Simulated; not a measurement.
# GaH₆NSSi: single points with varied inputs

Aim: run GaH₆NSSi under a spread of inputs, and see what each costs and gives.

Method: the settings change from run to run; program: unnamed code, Gaussian basis.

## (1) The molecule

The geometry comes from an earlier relaxation with PBE0-D4 in a triple-zeta def2 set; it is a stationary point, not always the lowest conformer.

SMILES `N[SiH](S)[GaH2]`, 10 atoms, charge 0, spin multiplicity 1.

Atoms are counted from 1 here; the program's logs count them from 0.

Bond lengths: N1–Si2 1.702 Å, N1–H5 1.006 Å, N1–H6 1.007 Å, Si2–S3 2.277 Å, Si2–Ga4 2.347 Å, Si2–H7 1.484 Å, S3–H8 1.344 Å, Ga4–H9 1.562 Å, Ga4–H10 1.568 Å. Angles: Si2–N1–H5 121.4°, Si2–N1–H6 122.7°, H5–N1–H6 112.5°, N1–Si2–S3 115.9°, N1–Si2–Ga4 127.4°, N1–Si2–H7 108.2°, S3–Si2–Ga4 71.3°, S3–Si2–H7 99.6°, Ga4–Si2–H7 122.3°, Si2–S3–H8 93.9°, Si2–Ga4–H9 118.5°, Si2–Ga4–H10 117.4°, H9–Ga4–H10 123.9°.

Geometry (Å):

```
N    -1.4902    0.5024   -1.1362
Si    0.0032   -0.2329   -0.7792
S     0.0280   -1.6008    1.0404
Ga    1.6459    0.5299    0.7142
H    -1.7923    1.3344   -0.6586
H    -2.2541    0.0037   -1.5625
H     0.2968   -1.2273   -1.8415
H    -0.7225   -0.7741    1.7876
H     3.1018   -0.0164    0.5646
H     1.1833    1.4811    1.8712
```

## (2) wPBEh/def2-SVP

This run has unrestricted orbitals, a point charge of 0.50 e beside it.

Input file in.yaml:

```yaml
crystal:
  periodic: [false, false, false]
  atoms:
    - {symbol: N, position_ang: [-1.490194, 0.502379, -1.136182]}
    - {symbol: Si, position_ang: [0.003178, -0.232850, -0.779179]}
    - {symbol: S, position_ang: [0.028022, -1.600841, 1.040404]}
    - {symbol: Ga, position_ang: [1.645924, 0.529916, 0.714153]}
    - {symbol: H, position_ang: [-1.792339, 1.334357, -0.658559]}
    - {symbol: H, position_ang: [-2.254100, 0.003737, -1.562519]}
    - {symbol: H, position_ang: [0.296812, -1.227312, -1.841465]}
    - {symbol: H, position_ang: [-0.722472, -0.774053, 1.787603]}
    - {symbol: H, position_ang: [3.101842, -0.016423, 0.564603]}
    - {symbol: H, position_ang: [1.183326, 1.481090, 1.871153]}
basis:
  gaussian: {orbitals: def2-SVP, point_charges: [{charge: 0.50, position_ang: [5.663, -0.524, -0.993]}]}
magnetization: {spin_polarized: true, initial_magnetization: 0}
hamiltonian: {xc: {name: wPBEh}}
```

Started as:

```sh
dft run in.yaml --threads 2 --pin off --events-out ev --progress --plain --max-ram 32768MiB --backend cpu
```

Log:

```text
Functional definition: wPBEh
  name "wPBEh"
  cite "Heyd, Scuseria & Ernzerhof, J. Chem. Phys. 118, 8207 (2003) doi:10.1063/1.1564060"
  cite "Krukau, Vydrov, Izmaylov & Scuseria, J. Chem. Phys. 125, 224106 (2006) doi:10.1063/1.2404663"
  cite "Heyd & Scuseria, J. Chem. Phys. 120, 7274 (2004) doi:10.1063/1.1668634"
  cite "Ernzerhof & Perdew, J. Chem. Phys. 109, 3313 (1998) doi:10.1063/1.476928"
  cite "Perdew, Burke & Ernzerhof, Phys. Rev. Lett. 77, 3865 (1996) doi:10.1103/PhysRevLett.77.3865"
  parent pbe
  parameter a = 0.25
  parameter omega = 0.11/bohr
  exchange = wpbe_x - a*pbe_x_sr(omega) + a*exact_x_sr(omega)
  correlation = pbe_c
1106 factors; integrals over basis functions are off by at most 8.9e-4 eV
97 factors; integrals over basis functions are off by at most 3.2e-7 eV
mean field evaluation 1: about -72646.0691 eV, gradient 3.8e1 eV
mean field evaluation 2: about -72635.3769 eV, gradient 5.9e1 eV
mean field evaluation 4: about -72651.4552 eV, gradient 2.9e0 eV
mean field evaluation 8: about -72651.5566 eV, gradient 2.4e-1 eV
mean field evaluation 16: about -72651.5570 eV, gradient 3.7e-5 eV
mean field -72651.55695260 eV, -2669.8954730140 hartree, gradient 3.6e-5 eV, S^2 0.000000; 0 other end points of the search recorded, 0 dependent functions left out
reference -72651.55699302 eV, -2669.8954744996 hartree; 37, 37 occupied and 75, 75 virtual orbitals, 1106 factors
Total energy: -72651.55699302 eV, -2669.8954744996 hartree
```

Wall time 4.6 s (2 threads of AMD EPYC 7R13, shared host).

⟨S²⟩ 0.000.

## (3) B3LYP5/cc-pVTZ

Options: a point charge of 1.00 e beside it.

Changes to in.yaml since step 2:

```diff
@@ -14,4 +14,4 @@
 basis:
-  gaussian: {orbitals: def2-SVP, point_charges: [{charge: 0.50, position_ang: [5.663, -0.524, -0.993]}]}
-magnetization: {spin_polarized: true, initial_magnetization: 0}
-hamiltonian: {xc: {name: wPBEh}}
+  gaussian: {orbitals: cc-pVTZ, point_charges: [{charge: 1.00, position_ang: [5.654, -0.441, 0.181]}]}
+hamiltonian: {xc: {name: B3LYP5}}
+output: {forces: true}
```

Launched as before.

Log, shortened:

```text
Functional definition: B3LYP5
  name "B3LYP5"
  cite "Stephens, Devlin, Chabalowski & Frisch, J. Phys. Chem. 98, 11623 (1994) doi:10.1021/j100096a001"
  cite "Becke, Phys. Rev. A 38, 3098 (1988) doi:10.1103/PhysRevA.38.3098"
  cite "Lee, Yang & Parr, Phys. Rev. B 37, 785 (1988) doi:10.1103/PhysRevB.37.785"
  cite "Vosko, Wilk & Nusair, Can. J. Phys. 58, 1200 (1980) doi:10.1139/p80-159"
[...]
1495 factors; their error is unknown
[...]
mean field -72677.82191710 eV, -2670.8606926565 hartree, gradient 2.2e-5 eV, S^2 0.000000; 0 other end points of the search recorded, 0 dependent functions left out
[...]
reference -72677.82220833 eV, -2670.8607033590 hartree; 37, 37 occupied and 188, 188 virtual orbitals, 1495 factors
Total energy: -72677.82220833 eV, -2670.8607033590 hartree
Atom 0 at    -1.490194     0.502379    -1.136182 Å, force     0.167671     0.147557     0.112425 eV/Å
Atom 1 at     0.003178    -0.232850    -0.779179 Å, force    -0.164991    -0.188110    -0.504934 eV/Å
Atom 2 at     0.028022    -1.600841     1.040404 Å, force     0.124534    -0.168148     0.202806 eV/Å
Atom 3 at     1.645924     0.529916     0.714153 Å, force    -0.792979     0.356460     0.092539 eV/Å
Atom 4 at    -1.792339     1.334357    -0.658559 Å, force    -0.089315     0.056557    -0.011452 eV/Å
Atom 5 at    -2.254100     0.003737    -1.562519 Å, force    -0.029018    -0.022358    -0.050420 eV/Å
Atom 6 at     0.296812    -1.227312    -1.841465 Å, force     0.081916     0.054006     0.039554 eV/Å
Atom 7 at    -0.722472    -0.774053     1.787603 Å, force    -0.052168    -0.002102     0.113769 eV/Å
Atom 8 at     3.101842    -0.016423     0.564603 Å, force     1.009277    -0.225013    -0.082290 eV/Å
Atom 9 at     1.183326     1.481090     1.871153 Å, force     0.287419    -0.087647    -0.016987 eV/Å
Dipole moment:    -1.185908     0.217037    -0.206630 e Å
```

Wall time 8 s (2 threads of AMD EPYC 7R13, shared host); peak memory 0.73 GiB.

Largest force 1.037 eV/Å, dipole 5.88 D.

## (4) r2SCAN0/ANO-RCC-VTZP

This run has D3(BJ) dispersion.

Changes to in.yaml since step 3:

```diff
@@ -14,4 +14,4 @@
 basis:
-  gaussian: {orbitals: cc-pVTZ, point_charges: [{charge: 1.00, position_ang: [5.654, -0.441, 0.181]}]}
-hamiltonian: {xc: {name: B3LYP5}}
+  gaussian: {orbitals: ANO-RCC-VTZP}
+hamiltonian: {xc: {name: r2SCAN0}, dispersion: d3bj}
 output: {forces: true}
```

Same command.

Log, shortened:

```text
Warning: the engine holds no damping parameters fitted to this dispersion correction and functional, so the run takes those fitted to r2scan0 beside the three-body term, which d3bj leaves out (hamiltonian.dispersion, under Limitations)
Functional definition: r2SCAN0
  name "r2SCAN0"
  cite "Bursch, Neugebauer, Ehlert & Grimme, J. Chem. Phys. 156, 134105 (2022) doi:10.1063/5.0086040"
  cite "Furness, Kaplan, Ning, Perdew & Sun, J. Phys. Chem. Lett. 11, 8208 (2020) doi:10.1021/acs.jpclett.0c02405"
  cite "Furness, Kaplan, Ning, Perdew & Sun, J. Phys. Chem. Lett. 11, 9248 (2020) doi:10.1021/acs.jpclett.0c03077"
  parent r2scan
[...]
1838 factors; their error is unknown
[...]
mean field -73242.17389484 eV, -2691.6002453068 hartree, gradient 6.7e-6 eV, S^2 0.000000; 0 other end points of the search recorded, 0 dependent functions left out
[...]
reference -73242.17391525 eV, -2691.6002460571 hartree; 37, 37 occupied and 188, 188 virtual orbitals, 1838 factors
Total energy: -73242.26199365 eV, -2691.6034828783 hartree
Relativity: scalar
Atom 0 at    -1.490194     0.502379    -1.136182 Å, force    -0.126805     0.044272     0.031785 eV/Å
Atom 1 at     0.003178    -0.232850    -0.779179 Å, force     0.102801    -0.032561     0.075678 eV/Å
Atom 2 at     0.028022    -1.600841     1.040404 Å, force    -0.103486     0.096208     0.046365 eV/Å
Atom 3 at     1.645924     0.529916     0.714153 Å, force     0.084325     0.068497     0.048549 eV/Å
Atom 4 at    -1.792339     1.334357    -0.658559 Å, force     0.047746    -0.204859    -0.112510 eV/Å
Atom 5 at    -2.254100     0.003737    -1.562519 Å, force     0.167439     0.127610     0.108495 eV/Å
Atom 6 at     0.296812    -1.227312    -1.841465 Å, force    -0.021750     0.094200     0.086730 eV/Å
Atom 7 at    -0.722472    -0.774053     1.787603 Å, force     0.082329    -0.085061    -0.078687 eV/Å
Atom 8 at     3.101842    -0.016423     0.564603 Å, force    -0.340195     0.117181     0.047123 eV/Å
Atom 9 at     1.183326     1.481090     1.871153 Å, force     0.107594    -0.225487    -0.253528 eV/Å
Dipole moment:    -0.512431     0.209917    -0.189152 e Å
```

Wall time 24 s (2 threads of AMD EPYC 7R13, shared host); peak memory 1 GiB.

Largest force 0.363 eV/Å, dipole 2.81 D.

## (5) wB97/6-31G

Options: multiplicity 3, high accuracy.

Changes to in.yaml since step 4:

```diff
@@ -14,4 +14,6 @@
 basis:
-  gaussian: {orbitals: ANO-RCC-VTZP}
-hamiltonian: {xc: {name: r2SCAN0}, dispersion: d3bj}
+  gaussian: {orbitals: 6-31G}
+magnetization: {spin_polarized: true, initial_magnetization: 2}
+hamiltonian: {xc: {name: wB97}}
+accuracy: high
 output: {forces: true}
```

Same command.

Log, shortened:

```text
Functional definition: wB97
  name "wB97"
  cite "Chai & Head-Gordon, J. Chem. Phys. 128, 084106 (2008) doi:10.1063/1.2834918"
  cite "Becke, J. Chem. Phys. 107, 8554 (1997) doi:10.1063/1.475007"
[...]
  # The coefficients of nought are those of the uniform gas.
[...]
      + integral(e_c_pw_opposite_spin*poly(b97_u_opposite, 1, cos1, cos2, cos3, cos4))
1719 factors; integrals over basis functions are off by at most 7.3e-9 eV
568 factors; integrals over basis functions are off by at most 2.3e-9 eV
[...]
mean field -72665.18267442 eV, -2670.3962090552 hartree, gradient 6.7e-8 eV, S^2 2.007459; 6 other end points of the search recorded, 0 dependent functions left out
[...]
reference -72665.18267384 eV, -2670.3962090338 hartree; 38, 36 occupied and 38, 40 virtual orbitals, 1719 factors
Total energy: -72665.18267384 eV, -2670.3962090338 hartree
Atom 0 at    -1.490194     0.502379    -1.136182 Å, force    -1.047781     0.590069     0.555973 eV/Å
Atom 1 at     0.003178    -0.232850    -0.779179 Å, force     0.211800    -0.767722    -1.543412 eV/Å
Atom 2 at     0.028022    -1.600841     1.040404 Å, force    -0.963416    -2.357847     0.997741 eV/Å
Atom 3 at     1.645924     0.529916     0.714153 Å, force     2.560923     2.037843     1.209892 eV/Å
Atom 4 at    -1.792339     1.334357    -0.658559 Å, force    -0.057014     0.270220    -0.008118 eV/Å
Atom 5 at    -2.254100     0.003737    -1.562519 Å, force     0.090691     0.025606    -0.519702 eV/Å
Atom 6 at     0.296812    -1.227312    -1.841465 Å, force     0.259107     0.096531    -0.188277 eV/Å
Atom 7 at    -0.722472    -0.774053     1.787603 Å, force    -0.271623     0.154859     0.481870 eV/Å
Atom 8 at     3.101842    -0.016423     0.564603 Å, force    -0.497060     0.001509    -0.433231 eV/Å
Atom 9 at     1.183326     1.481090     1.871153 Å, force    -0.285628    -0.051069    -0.552735 eV/Å
Dipole moment:    -1.150069    -0.187532    -0.291318 e Å
```

Wall time 40 s (2 threads of AMD EPYC 7R13, shared host); peak memory 0.94 GiB.

Largest force 3.489 eV/Å, dipole 5.77 D, ⟨S²⟩ 2.007.

## (6) revPBE/cc-pVTZ

This run has finite nuclei, a point charge of 0.50 e beside it.

Changes to in.yaml since step 5:

```diff
@@ -14,6 +14,4 @@
 basis:
-  gaussian: {orbitals: 6-31G}
-magnetization: {spin_polarized: true, initial_magnetization: 2}
-hamiltonian: {xc: {name: wB97}}
-accuracy: high
+  gaussian: {orbitals: cc-pVTZ, nuclear_model: gaussian, point_charges: [{charge: 0.50, position_ang: [6.276, -0.509, 0.490]}]}
+hamiltonian: {xc: {name: revPBE}}
 output: {forces: true}
```

Same command.

Log, shortened:

```text
Functional definition: revPBE
  name "revPBE"
  cite "Zhang & Yang, Phys. Rev. Lett. 80, 890 (1998) doi:10.1103/PhysRevLett.80.890"
  cite "Perdew, Burke & Ernzerhof, Phys. Rev. Lett. 77, 3865 (1996) doi:10.1103/PhysRevLett.77.3865"
[...]
1441 factors; their error is unknown
[...]
mean field -72674.38032288 eV, -2670.7342164018 hartree, gradient 2.1e-5 eV, S^2 0.000000; 0 other end points of the search recorded, 0 dependent functions left out
[...]
reference -72674.38038238 eV, -2670.7342185882 hartree; 37, 37 occupied and 188, 188 virtual orbitals, 1441 factors
Total energy: -72674.38038238 eV, -2670.7342185882 hartree
Atom 0 at    -1.490194     0.502379    -1.136182 Å, force    -0.094347     0.218768    -0.164584 eV/Å
Atom 1 at     0.003178    -0.232850    -0.779179 Å, force     0.284875    -0.006979    -0.188644 eV/Å
Atom 2 at     0.028022    -1.600841     1.040404 Å, force     0.195173    -0.518518     0.172975 eV/Å
Atom 3 at     1.645924     0.529916     0.714153 Å, force    -0.178225     0.190794     0.040056 eV/Å
Atom 4 at    -1.792339     1.334357    -0.658559 Å, force    -0.153479     0.297358     0.160144 eV/Å
Atom 5 at    -2.254100     0.003737    -1.562519 Å, force    -0.289988    -0.167076    -0.156603 eV/Å
Atom 6 at     0.296812    -1.227312    -1.841465 Å, force     0.073435    -0.171963    -0.178357 eV/Å
Atom 7 at    -0.722472    -0.774053     1.787603 Å, force    -0.183120     0.182120     0.205502 eV/Å
Atom 8 at     3.101842    -0.016423     0.564603 Å, force     0.374068    -0.104488    -0.009627 eV/Å
Atom 9 at     1.183326     1.481090     1.871153 Å, force     0.060499     0.070404     0.110821 eV/Å
Dipole moment:    -0.801259     0.187263    -0.200874 e Å
```

It took 4 s on 2 threads of AMD EPYC 7R13, shared host.

Largest force 0.580 eV/Å, dipole 4.07 D.

(Part 1 of 2 ends here.)
